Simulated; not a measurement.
**Ionisation energy and size from Rb to Pd**

How do ionisation energy and radius run along this set of elements? Each needs two runs, the species and its ion; the difference of their energies is the Δ-SCF value.

The numbers are computed with a radial shooting solver on a logarithmic mesh, Libxc functionals (scalar-relativistic Kohn-Sham, r2SCAN, spin-polarised, spherical densities, finite nucleus; open shells are filled with parallel spins first), except any that are marked as measured or tabulated.

### 1 The atom as given

```
species : Rb, Sr, Zr, Nb, Mo, Tc, Ru, Rh, Pd
runs    : 18, each species and its next ion
```

### 2 Rb, [Kr] 5s1

Settings of this run:

```text
Z 37
configuration [Kr] 5s1
relativity scalar-relativistic
functional r2scan,r2scan
spin polarised
nucleus finite rms 4.2036 fm
c 137.035999084
```

The run is started by

```sh
> python run_ks.py task.json out
```

The same process makes all the runs of this session.

### 3 Rb⁺, [Kr]

Settings, as their differences from step 2:

```diff
@@ -1,3 +1,3 @@
 Z 37
-configuration [Kr] 5s1
+configuration [Kr]
 relativity scalar-relativistic
```

### 4 Sr, [Kr] 5s2

Settings of this run:

```text
Z 38
configuration [Kr] 5s2
relativity scalar-relativistic
functional r2scan,r2scan
spin polarised
nucleus finite rms 4.224 fm
c 137.035999084
```

### 5 Sr⁺, [Kr] 5s1

Settings, as their differences from step 4:

```diff
@@ -1,3 +1,3 @@
 Z 38
-configuration [Kr] 5s2
+configuration [Kr] 5s1
 relativity scalar-relativistic
```

### 6 Zr, [Kr] 4d2 5s2

Settings of this run:

```text
Z 40
configuration [Kr] 4d2 5s2
relativity scalar-relativistic
functional r2scan,r2scan
spin polarised
nucleus finite rms 4.2694 fm
c 137.035999084
```

### 7 Zr⁺, [Kr] 4d2 5s1

Settings, as their differences from step 6:

```diff
@@ -1,3 +1,3 @@
 Z 40
-configuration [Kr] 4d2 5s2
+configuration [Kr] 4d2 5s1
 relativity scalar-relativistic
```

### 8 Nb, [Kr] 4d4 5s1

Settings of this run:

```text
Z 41
configuration [Kr] 4d4 5s1
relativity scalar-relativistic
functional r2scan,r2scan
spin polarised
nucleus finite rms 4.324 fm
c 137.035999084
```

### 9 Nb⁺, [Kr] 4d4

Settings, as their differences from step 8:

```diff
@@ -1,3 +1,3 @@
 Z 41
-configuration [Kr] 4d4 5s1
+configuration [Kr] 4d4
 relativity scalar-relativistic
```

### 10 Mo, [Kr] 4d5 5s1

Settings of this run:

```text
Z 42
configuration [Kr] 4d5 5s1
relativity scalar-relativistic
functional r2scan,r2scan
spin polarised
nucleus finite rms 4.4091 fm
c 137.035999084
```

### 11 Mo⁺, [Kr] 4d5

Settings, as their differences from step 10:

```diff
@@ -1,3 +1,3 @@
 Z 42
-configuration [Kr] 4d5 5s1
+configuration [Kr] 4d5
 relativity scalar-relativistic
```

### 12 Tc, [Kr] 4d5 5s2

Settings of this run:

```text
Z 43
configuration [Kr] 4d5 5s2
relativity scalar-relativistic
functional r2scan,r2scan
spin polarised
nucleus finite rms 4.4112 fm
c 137.035999084
```

### 13 Tc⁺, [Kr] 4d5 5s1

Settings, as their differences from step 12:

```diff
@@ -1,3 +1,3 @@
 Z 43
-configuration [Kr] 4d5 5s2
+configuration [Kr] 4d5 5s1
 relativity scalar-relativistic
```

### 14 Ru, [Kr] 4d7 5s1

Settings of this run:

```text
Z 44
configuration [Kr] 4d7 5s1
relativity scalar-relativistic
functional r2scan,r2scan
spin polarised
nucleus finite rms 4.4809 fm
c 137.035999084
```

### 15 Ru⁺, [Kr] 4d7

Settings, as their differences from step 14:

```diff
@@ -1,3 +1,3 @@
 Z 44
-configuration [Kr] 4d7 5s1
+configuration [Kr] 4d7
 relativity scalar-relativistic
```

### 16 Rh, [Kr] 4d8 5s1

Settings of this run:

```text
Z 45
configuration [Kr] 4d8 5s1
relativity scalar-relativistic
functional r2scan,r2scan
spin polarised
nucleus finite rms 4.4945 fm
c 137.035999084
```

### 17 Rh⁺, [Kr] 4d8

Settings, as their differences from step 16:

```diff
@@ -1,3 +1,3 @@
 Z 45
-configuration [Kr] 4d8 5s1
+configuration [Kr] 4d8
 relativity scalar-relativistic
```

### 18 Pd, [Kr] 4d10

Settings of this run:

```text
Z 46
configuration [Kr] 4d10
relativity scalar-relativistic
functional r2scan,r2scan
spin polarised
nucleus finite rms 4.5318 fm
c 137.035999084
```

### 19 Pd⁺, [Kr] 4d9

Settings, as their differences from step 18:

```diff
@@ -1,3 +1,3 @@
 Z 46
-configuration [Kr] 4d10
+configuration [Kr] 4d9
 relativity scalar-relativistic
```

Q: Predict the outcome of this session. Wanted: for each run, species; configuration; Δ-SCF; NIST; −ε(HOMO); its level; widest level; its <r>.

As calculated:

| species | configuration | Δ-SCF (eV) | NIST (eV) | −ε(HOMO) (eV) | its level | widest level | its <r> (bohr) |
| --- | --- | --- | --- | --- | --- | --- | --- |
| Rb | [Kr] 5s1 | 4.090 | 4.177 (exp.) | 2.495 | 5s | 5s | 5.22 |
| Sr | [Kr] 5s2 | 5.427 | 5.695 (exp.) | 3.580 | 5s | 5s | 4.41 |
| Zr | [Kr] 4d2 5s2 | 6.123 | 6.634 (exp.) | 4.111 | 5s | 5s | 3.96 |
| Nb | [Kr] 4d4 5s1 | 7.181 | 6.759 (exp.) | 3.851 | 4d | 5s | 3.56 |
| Mo | [Kr] 4d5 5s1 | 7.478 | 7.092 (exp.) | 4.819 | 4d | 5s | 3.42 |
| Tc | [Kr] 4d5 5s2 | 6.543 | 7.119 (exp.) | 4.344 | 5s | 5s | 3.65 |
| Ru | [Kr] 4d7 5s1 | 7.703 | 7.361 (exp.) | 3.457 | 4d | 5s | 3.25 |
| Rh | [Kr] 4d8 5s1 | 7.740 | 7.459 (exp.) | 4.831 | 4d | 5s | 3.20 |
| Pd | [Kr] 4d10 | 8.926 | 8.337 (exp.) | 4.022 | 4d | 4d | 1.58 |

**Reading.** Reference values: NIST Atomic Spectra Database (exp. measured, semi-emp. semi-empirical, theory a theoretical value adopted there). By these runs, which need not match the measured order, Pd holds its electron most tightly (8.926 eV) and Rb least (4.090 eV); the widest outer orbital is the 5s of Rb. Against the measured or semi-empirical entries the Δ-SCF values err by +0.5 % on average (signed), at worst -8.1 % (Tc). For Nb, Mo, Ru, Rh the highest level isn't the widest one, so −ε(HOMO) and <r> belong to different orbitals, and Δ-SCF follows the ion's typed configuration. Elements between those listed are not part of this session, or gave no valid solution. Open shells are spherical and high-spin; term and fine-structure splittings are not resolved.

**Sources of the measured values.**

NIST Atomic Spectra Database reports: ionisation energy of Rb 4.17713 eV; ionisation energy of Sr 5.69487 eV; ionisation energy of Zr 6.63413 eV; ionisation energy of Nb 6.75885 eV; ionisation energy of Mo 7.09243 eV; ionisation energy of Tc 7.11938 eV; ionisation energy of Ru 7.3605 eV; ionisation energy of Rh 7.4589 eV.

Cost: 18 timed runs behind this took 0.21 to 0.31 s of wall time each (median 0.25 s), on one thread (processor not recorded).
